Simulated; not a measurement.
**Ga2Cu: response to strain**

Aim: deform Ga2Cu (equal xx and yy strain of -2 %) and compute stress, forces and field gradients with LAPW, PAW and all-electron datasets made for the crystal.

Computed with an electronic-structure code (DFT PBEsol, scalar-relativistic, unless a step's input says otherwise).

### 1 The structure to begin with

It takes space group P4/mmm (No. 123, tetragonal). The conventional cell has a = 2.830 Å, b = 2.830 Å, c = 5.839 Å, α = 90.00°, β = 90.00°, γ = 90.00°. Ga (site symmetry 4mm) is surrounded by 1 Ga at 2.39 Å and 4 Cu at 2.64 Å. Around Cu (site symmetry 4/mmm) lie 8 Ga at 2.64 Å and 4 Cu at 2.83 Å.

Coordinates:

```
CELL_PARAMETERS angstrom
2.83000 0.00000 0.00000
0.00000 2.83000 0.00000
0.00000 0.00000 5.83900
ATOMIC_POSITIONS crystal
Ga 0.50000 0.50000 0.29500
Ga 0.50000 0.50000 0.70500
Cu 0.00000 0.00000 0.00000
```

Atoms are numbered in the order of the input: Ga1, Ga2, Cu3.

### 2 The deformed structure

Space group P4/mmm before, P4/mmm after.

### 3 All-electron LAPW

The input, input.yaml:

```yaml
crystal:
  lattice:
    - [2.7734, 0.0, 0.0]
    - [0.0, 2.7734, 0.0]
    - [0.0, 0.0, 5.839]
  atoms:
    - { symbol: Ga, position: [0.5, 0.5, 0.295] }
    - { symbol: Ga, position: [0.5, 0.5, 0.705] }
    - { symbol: Cu, position: [0.0, 0.0, 0.0] }
kpoints:
  mp_grid: { grid: [14, 14, 7] }
  band_path:
    path:
      - [0.0, 0.0, 0.0]
      - [0.0, 0.5, 0.0]
      - [0.5, 0.5, 0.0]
      - [0.0, 0.0, 0.0]
      - [0.0, 0.0, 0.5]
      - [0.0, 0.5, 0.5]
      - [0.5, 0.5, 0.5]
      - [0.0, 0.0, 0.5]
      - [0.0, 0.5, 0.0]
    npoints: 5
scf:
  occupations: { method: fermi_dirac, width: 0.08 }
hamiltonian:
  xc: pbesol
  pseudopotentials: { kind: all_electron, lapw: { basis_error: 0.001 } }
output:
  forces: true
  stress: true
  eigenvalues: true
```

Run with:

```console
$ dft run input.yaml --threads 1 --pin off --max-ram 4096MiB --backend cpu --events-out ev --progress --plain --runs-dir out
```

The log of the run, cut to the lines that bear on the results:

```text
LAPW: plane waves up to 9.450 Å⁻¹, error target 1.0e-3 eV per atom; small_component_spin mean_spin; Cu in spheres of 1.202 Å, 19 of its electrons in bands, Dirac shells []; Ga in spheres of 1.197 Å, 21 of its electrons in bands, Dirac shells []
[...]
Pseudopotentials: kind: all_electron
Pseudopotential: Ga, LAPW, valence charge 21, Koelling and Harmon's equation, gaussian nucleus
Pseudopotential: Cu, LAPW, valence charge 19, Koelling and Harmon's equation, gaussian nucleus
Functional definition: PBEsol
[...]
Crystal: 3 atoms, lattice volume = 44.912 Å³
Basis set: ecut = 340.2665853682933 eV, 641 PW (Γ), exchange–correlation at level 2
Bands: 37, of which v1, the nominal top of the filled ones, is band 31 counted from 1 (30 counted from 0)
Symmetry: 16 space group operations
Space group: P4/mmm (ITA 123), of the structure as read, at distance tolerance 3.6e-5 Å
k-points: 144 of 1372
[...]
SCF iter   1: F=—  HF=-150720.125078 eV  |F-HF|=—  |Δ(HF+E_count)|=         —  Δρ=6.59e-2  dr2=3.55e0  ethr=5.81e-3  ⟨swp⟩=2.0  Hψ=33217  notcnv=0
[...]
the basis was enlarged: its passes take 85.6 KiB over the memory plan, 1 of 1 planned eigensolver slots
[...]
SCF iter  12: F=-150718.250955 eV  HF=-150718.250955 eV  |F-HF|=4.10e-8  |Δ(HF+E_count)|=   7.40e-8  Δρ=6.18e-6  dr2=2.94e-8  ethr=2.86e-10  ⟨swp⟩=2.0  Hψ=14997  notcnv=0
[...]
NSCF: frozen V_eff on 41 k-points
SCF converged after 12 iterations
Free energy (F): -150718.250955 eV
[...]
E sigma→0 (E₀):  -150718.242256 eV
Entropy (-TS):   -0.017398 eV (-5.799 meV/atom)
Fermi energy:    14.535657 eV
[...]
--- Forces (eV/Å), atoms counted from 1 ---
  atom   1  Ga    -0.00000000     0.00000000    -0.88448028
  atom   2  Ga    -0.00000000     0.00000000     0.88448028
  atom   3  Cu    -0.00000000    -0.00000000     0.00000000
[...]
--- Stress (GPa, compression-positive) ---
       -0.712251       0.000000       0.000000
        0.000000      -0.712251       0.000000
        0.000000       0.000000       0.424900
  P = ⅓ Tr σ = -0.3332 GPa (-3.332 kbar)
--- Band table (eV; the first three rows and the last of 144) ---
[...]
```

Run time: 2 min. Hardware: 1 thread of Arm Neoverse V1, shared host; peak memory 0.82 GiB.

In short: pressure -0.33 GPa; no gap; largest force 0.884 eV/Å.

### 4 Frozen-core PAW

The input, input.yaml:

```yaml
crystal:
  lattice:
    - [2.7734, 0.0, 0.0]
    - [0.0, 2.7734, 0.0]
    - [0.0, 0.0, 5.839]
  atoms:
    - { symbol: Ga, position: [0.5, 0.5, 0.295] }
    - { symbol: Ga, position: [0.5, 0.5, 0.705] }
    - { symbol: Cu, position: [0.0, 0.0, 0.0] }
kpoints:
  mp_grid: { grid: [14, 14, 7] }
scf:
  occupations: { method: fermi_dirac, width: 0.08 }
hamiltonian:
  xc: pbesol
  pseudopotentials: { kind: paw }
output:
  forces: true
  stress: true
  eigenvalues: true
  efg: { contact_densities: true }
  write_density: true
  write_potential: true
  elf: true
  volumetric_format: npy
```

Run with:

```console
$ dft run input.yaml --threads 1 --pin off --max-ram 4096MiB --backend cpu --events-out ev --progress --plain --runs-dir out
```

The log of the run, cut to the lines that bear on the results:

```text
[...]
Pseudopotentials: kind: paw
Pseudopotential: Ga, paw, valence charge 13, recommended cutoff 420 eV (normal)
Pseudopotential: Cu, paw, valence charge 19, recommended cutoff 420 eV (normal)
[... 1 set-up line as earlier in the session ...]
[...]
Crystal: 3 atoms, lattice volume = 44.912 Å³
Basis set: ecut = 420 eV, 895 PW (Γ), exchange–correlation on 40×40×80 points (8 copies of the dense FFT grid, shifted against one another)
Bands: 27, of which v1, the nominal top of the filled ones, is band 23 counted from 1 (22 counted from 0)
[... 2 set-up lines as earlier in the session ...]
k-points: 144 of 1372
[...]
SCF iter   1: F=—  HF=-14075.446513 eV  |F-HF|=—  |Δ(HF+E_count)|=         —  Δρ=1.24e-2  dr2=4.14e-2  ethr=1.77e-3  ⟨swp⟩=5.2  Hψ=14093  notcnv=0
[...]
  atom   2  Ga     0.00000000     0.00000000     0.88625618
  atom   3  Cu    -0.00000000     0.00000000     0.00000000
[...]
--- Stress (GPa, compression-positive) ---
       -0.764030       0.000000       0.000000
        0.000000      -0.764030       0.000000
        0.000000       0.000000       0.388610
  P = ⅓ Tr σ = -0.3798 GPa (-3.798 kbar)
--- PAW observables at the nuclei: V_zz in 10²¹ V/m², potentials from the cell's mean, atoms counted from 1 ---
  atom   1  Ga V_zz =    -5.361116   η = 0.0000   by run symmetry: allowed
            electrostatic potential = -4135.704465 V   contact ρ = 187056.584217 e/Å³
  atom   2  Ga V_zz =    -5.361116   η = 0.0000   by run symmetry: allowed
            electrostatic potential = -4135.704465 V   contact ρ = 187056.584217 e/Å³
  atom   3  Cu V_zz =    +0.729650   η = 0.0000   by run symmetry: allowed
            electrostatic potential = -3758.691373 V   contact ρ = 147253.957913 e/Å³
--- Band table (eV; the first three rows and the last of 144) ---
[... band rows left out ...]
[...]
```

It took 17 s on 1 thread of Arm Neoverse V1, shared host; peak memory 0.47 GiB.

Read from it: pressure -0.38 GPa; no gap; largest force 0.886 eV/Å; Vzz Ga1 -5.36 (η = 0.00), Cu3 0.73 (η = 0.00) (10²¹ V/m²).

Density in a lattice plane of the grid's cell (edges 2.77 and 5.84 Å, at 0.500 of the third edge), which holds Ga.

Ten even steps from '0' (0.12 e/Å³) to '9' (51.66 e/Å³):
```
000000000000
000000000000
000000000000
000000000000
000002420000
000015951000
000002320000
000000000000
000000000000
000000000000
000000000000
000000000000
000002320000
000015951000
000002420000
000000000000
000000000000
000000000000
000000000000
000000000000
```
Columns run along the first of these edges and rows up along the second, over one cell in 12 and 20 even steps from the bottom left corner. Atoms in the plane (fractional): Ga at (0.50, 0.29), Ga at (0.50, 0.70).

ELF in the same plane.

Values, 12 rows by 6 columns:
```
0.30 0.31 0.29 0.26 0.29 0.31
0.43 0.36 0.26 0.23 0.26 0.36
0.44 0.28 0.11 0.06 0.11 0.28
0.37 0.28 0.11 0.04 0.11 0.28
0.27 0.33 0.32 0.26 0.32 0.33
0.21 0.42 0.60 0.60 0.60 0.42
0.27 0.33 0.32 0.26 0.32 0.33
0.37 0.28 0.11 0.04 0.11 0.28
0.44 0.28 0.11 0.06 0.11 0.28
0.43 0.36 0.26 0.23 0.26 0.36
0.30 0.31 0.29 0.26 0.29 0.31
0.24 0.25 0.23 0.21 0.23 0.25
```
Columns run along the first of these edges and rows up along the second, over one cell in 6 and 12 even steps from the bottom left corner. Atoms in the plane (fractional): Ga at (0.50, 0.29), Ga at (0.50, 0.70).

Both are smooth fields of the valence electrons: close to the nuclei they are not physical.


### 5 Datasets made for this crystal

input.yaml: that of step 4 with these lines changed.

```diff
@@ -15,3 +15,3 @@
   xc: pbesol
-  pseudopotentials: { kind: paw }
+  pseudopotentials: { kind: all_electron, datasets: crystal }
 output:
@@ -21,5 +21 @@
   efg: { contact_densities: true }
-  write_density: true
-  write_potential: true
-  elf: true
-  volumetric_format: npy
```

Run with:

```console
$ dft run input.yaml --threads 1 --pin off --max-ram 4096MiB --backend cpu --events-out ev --progress --plain --runs-dir out
```

The log of the run:

```text
hamiltonian.pseudopotentials.datasets: crystal makes datasets for this crystal and solves the spheres of its atoms anew in each pass: cutoff 320.0 eV, the density's 1280.0 eV; for an error of 0.50 meV an atom under PBE, 1.5 meV for the cell; an energy difference from a run of another recipe may be off by several times the error for the cell, under r2SCAN by more, where some 0.1 meV an atom stays at smaller errors; Cu in spheres of 1.376 Å, 11 of its electrons in bands, 8 on its site; Ga in spheres of 1.196 Å, 13 of its electrons in bands; only band paths and densities of states list, in semicore columns, the levels of the semicore shells that are solved separately: 3s of Cu, 3p of Cu
band count auto-derived: 24 (N_el = 37.0; filled up to band 19; 23 by the electrons, moments and atoms)
Engine: dft
[... 1 set-up line as earlier in the session ...]
Pseudopotential: Ga, paw, valence charge 13, recommended cutoff 320 eV (normal), Koelling and Harmon's equation, gaussian nucleus
Pseudopotential: Cu, paw, valence charge 19, recommended cutoff 320 eV (normal), Koelling and Harmon's equation, gaussian nucleus
[... 1 set-up line as earlier in the session ...]
  exchange = pbesol_x
  correlation = pbesol_c
Crystal: 3 atoms, lattice volume = 44.912 Å³
Basis set: ecut = 320 eV, 577 PW (Γ), exchange–correlation on 36×36×72 points (8 copies of the dense FFT grid, shifted against one another)
Bands: 24, of which v1, the nominal top of the filled ones, is band 19 counted from 1 (18 counted from 0)
[... 2 set-up lines as earlier in the session ...]
k-points: 144 of 1372
Non-local potential: Ga, projectors of the file, l = 0: 1, l = 1: 1, l = 2: 2
Non-local potential: Cu, projectors of the file, l = 0: 1, l = 1: 1, l = 2: 2
PAW form: soft (Blöchl's): semilocal exchange-correlation on the pseudo side does not see the compensation charge
PAW one-centre angular grid: Ga, 590 points (default); XC on its mesh's 1871 points in the sphere
PAW one-centre angular grid: Cu, 590 points (default); XC on its mesh's 1925 points in the sphere
Initial density: superposition of atomic densities (neutral atoms: chi_scale 0, normalization atom)
Initial wavefunctions: pseudopotential atomic-orbital guess
Functional: x = pbesol(κ = 0.804, μ = 0.12345679012345678), c = pbesol(β = 0.046)
iter 1 solved again at ethr=2.87e-2 eV; its pass at ethr=1.00e-1 eV (dr2=1.06e1 eV) is discarded
SCF iter   1: F=—  HF=-150719.927380 eV  |F-HF|=—  |Δ(HF+E_count)|=         —  Δρ=1.42e-1  dr2=1.07e1  ethr=2.87e-2  ⟨swp⟩=2.0  Hψ=16769  notcnv=0
preconditioner: auto → Kerker (q_TF=auto, 2.642 Å⁻¹)  [metal: Δε(μ)=0.033 eV  Ē_g=14.601 eV  σ=0.080 eV  W_gap=0.10  n_scr=16 (ndim 8)  ℏωp=33.7 eV  f_vac=0.000  D(μ)=1.11/eV (n_scr^D=2)]
SCF iter   2: F=—  HF=-150721.747279 eV  |F-HF|=—  |Δ(HF+E_count)|=    1.82e0  Δρ=7.36e-2  dr2=3.27e0  ethr=2.87e-2  ⟨swp⟩=3.2  Hψ=8769  notcnv=1  defer=6
iter 3 solved again at ethr=6.16e-4 eV; its pass at ethr=8.85e-3 eV (dr2=2.28e-1 eV) is discarded
SCF iter   3: F=—  HF=-150718.386103 eV  |F-HF|=—  |Δ(HF+E_count)|=    3.36e0  Δρ=2.38e-2  dr2=2.28e-1  ethr=6.16e-4  ⟨swp⟩=2.1  Hψ=14902  notcnv=0  defer=5
SCF iter   4: F=—  HF=-150718.281074 eV  |F-HF|=—  |Δ(HF+E_count)|=   1.05e-1  Δρ=1.91e-2  dr2=1.87e-1  ethr=6.16e-4  ⟨swp⟩=3.1  Hψ=7243  notcnv=0  defer=6
SCF iter   5: F=—  HF=-150718.244863 eV  |F-HF|=—  |Δ(HF+E_count)|=   3.62e-2  Δρ=5.97e-3  dr2=1.54e-2  ethr=5.06e-4  ⟨swp⟩=3.0  Hψ=8961  notcnv=0  defer=2
SCF iter   6: F=—  HF=-150718.250867 eV  |F-HF|=—  |Δ(HF+E_count)|=   6.00e-3  Δρ=3.43e-3  dr2=5.86e-3  ethr=4.17e-5  ⟨swp⟩=3.0  Hψ=6689  notcnv=0
SCF iter   7: F=—  HF=-150718.252106 eV  |F-HF|=—  |Δ(HF+E_count)|=   1.24e-3  Δρ=1.74e-3  dr2=1.83e-3  ethr=1.58e-5  ⟨swp⟩=2.3  Hψ=6216  notcnv=0
SCF iter   8: F=—  HF=-150718.251933 eV  |F-HF|=—  |Δ(HF+E_count)|=   1.73e-4  Δρ=1.18e-3  dr2=9.16e-4  ethr=4.95e-6  ⟨swp⟩=2.0  Hψ=7487  notcnv=0
SCF iter   9: F=—  HF=-150718.251726 eV  |F-HF|=—  |Δ(HF+E_count)|=   2.07e-4  Δρ=1.38e-4  dr2=2.40e-5  ethr=2.48e-6  ⟨swp⟩=3.0  Hψ=6565  notcnv=0
SCF iter  10: F=—  HF=-150718.251724 eV  |F-HF|=—  |Δ(HF+E_count)|=   1.97e-6  Δρ=1.06e-4  dr2=9.08e-6  ethr=6.50e-8  ⟨swp⟩=2.7  Hψ=6429  notcnv=0
SCF iter  11: F=—  HF=-150718.251722 eV  |F-HF|=—  |Δ(HF+E_count)|=   2.21e-6  Δρ=1.43e-5  dr2=9.42e-8  ethr=2.45e-8  ⟨swp⟩=3.0  Hψ=6978  notcnv=0
SCF iter  12: F=-150718.251722 eV  HF=-150718.251722 eV  |F-HF|=6.82e-8  |Δ(HF+E_count)|=   6.84e-9  Δρ=7.88e-6  dr2=6.40e-8  ethr=2.55e-10  ⟨swp⟩=3.0  Hψ=8580  notcnv=0
SCF 1 converged in 12 iterations: F = -150718.251721 eV  dr2 = 6.40e-8
  Residual-converged pass: ⟨swp⟩=2.6  Hψ=5374  notcnv=0  max |occ|·‖R‖ = 6.4e-6 eV (tolerance 6.5e-6 eV)  dr2=6.40e-8  dr2_onsite=3.81e-8  max |Δocc| = 1.6e-9
SCF converged after 12 iterations
Free energy (F): -150718.251721 eV
Harris-Foulkes:  -150718.251721 eV  (|F-HF|=6.82e-8)
Internal energy: -150718.234324 eV  (E = F + TS)
E sigma→0 (E₀):  -150718.243022 eV
Entropy (-TS):   -0.017398 eV (-5.799 meV/atom)
Past the cutoff: the bands carry plane waves up to 1.75 times it, of which those up to 1.5 times it add -0.000278 eV an atom, each by itself; the spheres take 0.000389 eV an atom off the energy for waves past 1.75 times it
By the cutoff:   a pressure is off by up to 0.009 GPa (1.2 times the spheres' own share and the shells' term, over an atom's volume, and 0.004 GPa: a bound that held against runs at twice the plane waves)
Past the cutoffs: a stress includes 0.0032 GPa for waves and charges beyond them, in addition to the slope of what the spheres take
In the spheres:  the bands' charges fall short by 5.5e-7 e at most (sound up to 1e-3), those of shells solved beside the bands by 5.5e-9 e (sound up to 5e-4)
Fermi energy:    14.535623 eV
--- Per-component energies (eV) ---
  The terms above E_closure are by the made datasets' own strengths, without shells solved beside the bands.
--- Forces (eV/Å), atoms counted from 1 ---
  atom   1  Ga     0.00000000     0.00000000    -0.88452234
  atom   2  Ga     0.00000000     0.00000000     0.88452234
  atom   3  Cu    -0.00000000     0.00000000     0.00000000
  max |Σ_I F_I| component: 6.94e-18 eV/Å
--- Stress (GPa, compression-positive) ---
       -0.713056       0.000000       0.000000
        0.000000      -0.713056       0.000000
        0.000000       0.000000       0.428725
  P = ⅓ Tr σ = -0.3325 GPa (-3.325 kbar)
  It holds what live shells' own plane waves past their cutoff add
--- PAW observables at the nuclei: V_zz in 10²¹ V/m², potentials from the cell's mean, atoms counted from 1 ---
  atom   1  Ga V_zz =    -5.370757   η = 0.0000   by run symmetry: allowed
            electrostatic potential = -4134.072791 V   contact ρ = 187124.599465 e/Å³
  atom   2  Ga V_zz =    -5.370757   η = 0.0000   by run symmetry: allowed
            electrostatic potential = -4134.072791 V   contact ρ = 187124.599465 e/Å³
  atom   3  Cu V_zz =    +0.768786   η = 0.0000   by run symmetry: allowed
            electrostatic potential = -3757.205590 V   contact ρ = 147324.339679 e/Å³
--- Band table (eV; the first three rows and the last of 144) ---
  k-point 0: bands = ["-0.7953", "-0.7322", "-0.6732", "-0.4295", "-0.4295", "-0.3558", "-0.2750", "-0.2516", "-0.2264", "-0.2264", "2.8603", "6.7580", "8.0308", "10.2999", "11.0935", "11.2048", "11.2048", "11.5790", "20.4795", "21.5193", "21.5193"]
  k-point 1: bands = ["-0.7876", "-0.7310", "-0.6744", "-0.4283", "-0.4283", "-0.3616", "-0.2747", "-0.2519", "-0.2276", "-0.2276", "2.9511", "6.0763", "8.7907", "10.3000", "11.1703", "11.2034", "11.2034", "11.5790", "19.1276", "21.6341", "21.6341"]
  k-point 2: bands = ["-0.7696", "-0.7281", "-0.6773", "-0.4256", "-0.4256", "-0.3753", "-0.2739", "-0.2527", "-0.2304", "-0.2304", "3.2241", "5.1385", "9.7836", "10.3000", "11.2004", "11.2004", "11.5473", "11.5790", "17.1571", "21.9735", "21.9735"]
  k-point 143: bands = ["-0.6372", "-0.6073", "-0.6073", "-0.5920", "-0.5894", "-0.3682", "-0.3682", "-0.1405", "-0.1243", "-0.1043", "9.2677", "10.1019", "10.1019", "11.1576", "11.9442", "12.3291", "13.4781", "13.4781", "14.7498", "14.7498", "15.8338"]
```

It took 46 s on 1 thread of Arm Neoverse V1, shared host; peak memory 0.91 GiB.

This run gives: pressure -0.33 GPa; no gap; largest force 0.885 eV/Å; Vzz Ga1 -5.37 (η = 0.00), Cu3 0.77 (η = 0.00) (10²¹ V/m²).

### 6 Stress and forces compared

Stress (GPa, compression positive):

```csv
method,xx,yy,zz,yz,xz,xy
LAPW,-0.71,-0.71,0.42,0.00,0.00,0.00
PAW,-0.76,-0.76,0.39,0.00,0.00,0.00
crystal datasets,-0.71,-0.71,0.43,0.00,0.00,0.00
```

Forces (eV/Å):

```
atom  LAPW x  LAPW y  LAPW z  PAW x  PAW y   PAW z  crystal datasets x  crystal datasets y  crystal datasets z
 Ga1   0.000   0.000  -0.884  0.000  0.000  -0.886               0.000               0.000              -0.885
 Ga2   0.000   0.000   0.884  0.000  0.000   0.886               0.000               0.000               0.885
 Cu3   0.000   0.000   0.000  0.000  0.000   0.000               0.000               0.000               0.000
```

```
          method  pressure (GPa)  largest force (eV/Å)  Vzz Ga1 (10²¹ V/m²)  Vzz Cu3 (10²¹ V/m²)  SCF cycles, by the record's count
            LAPW           -0.33                 0.884                    –                    –                                 12
             PAW           -0.38                 0.886                -5.36                 0.73                                  8
crystal datasets           -0.33                 0.885                -5.37                 0.77                                 12
```

### 7 Results

```
                                 quantity                                              value
                                 pressure  LAPW -0.33, PAW -0.38, crystal datasets -0.33 GPa
largest shear or deviatoric stress (LAPW)                                           0.76 GPa
```

The largest part of the stress beyond the pressure is 0.76 GPa in size, in the zz component; the atoms are carried along and not relaxed. No run of the undeformed cell stands beside it, so pressure and stress hold what the given cell had before the change, as far as its symmetry allows. PAW: stress within 0.06 GPa of LAPW, forces within 2 meV/Å. Crystal datasets: stress within 0.01 GPa of LAPW, forces within 1 meV/Å.
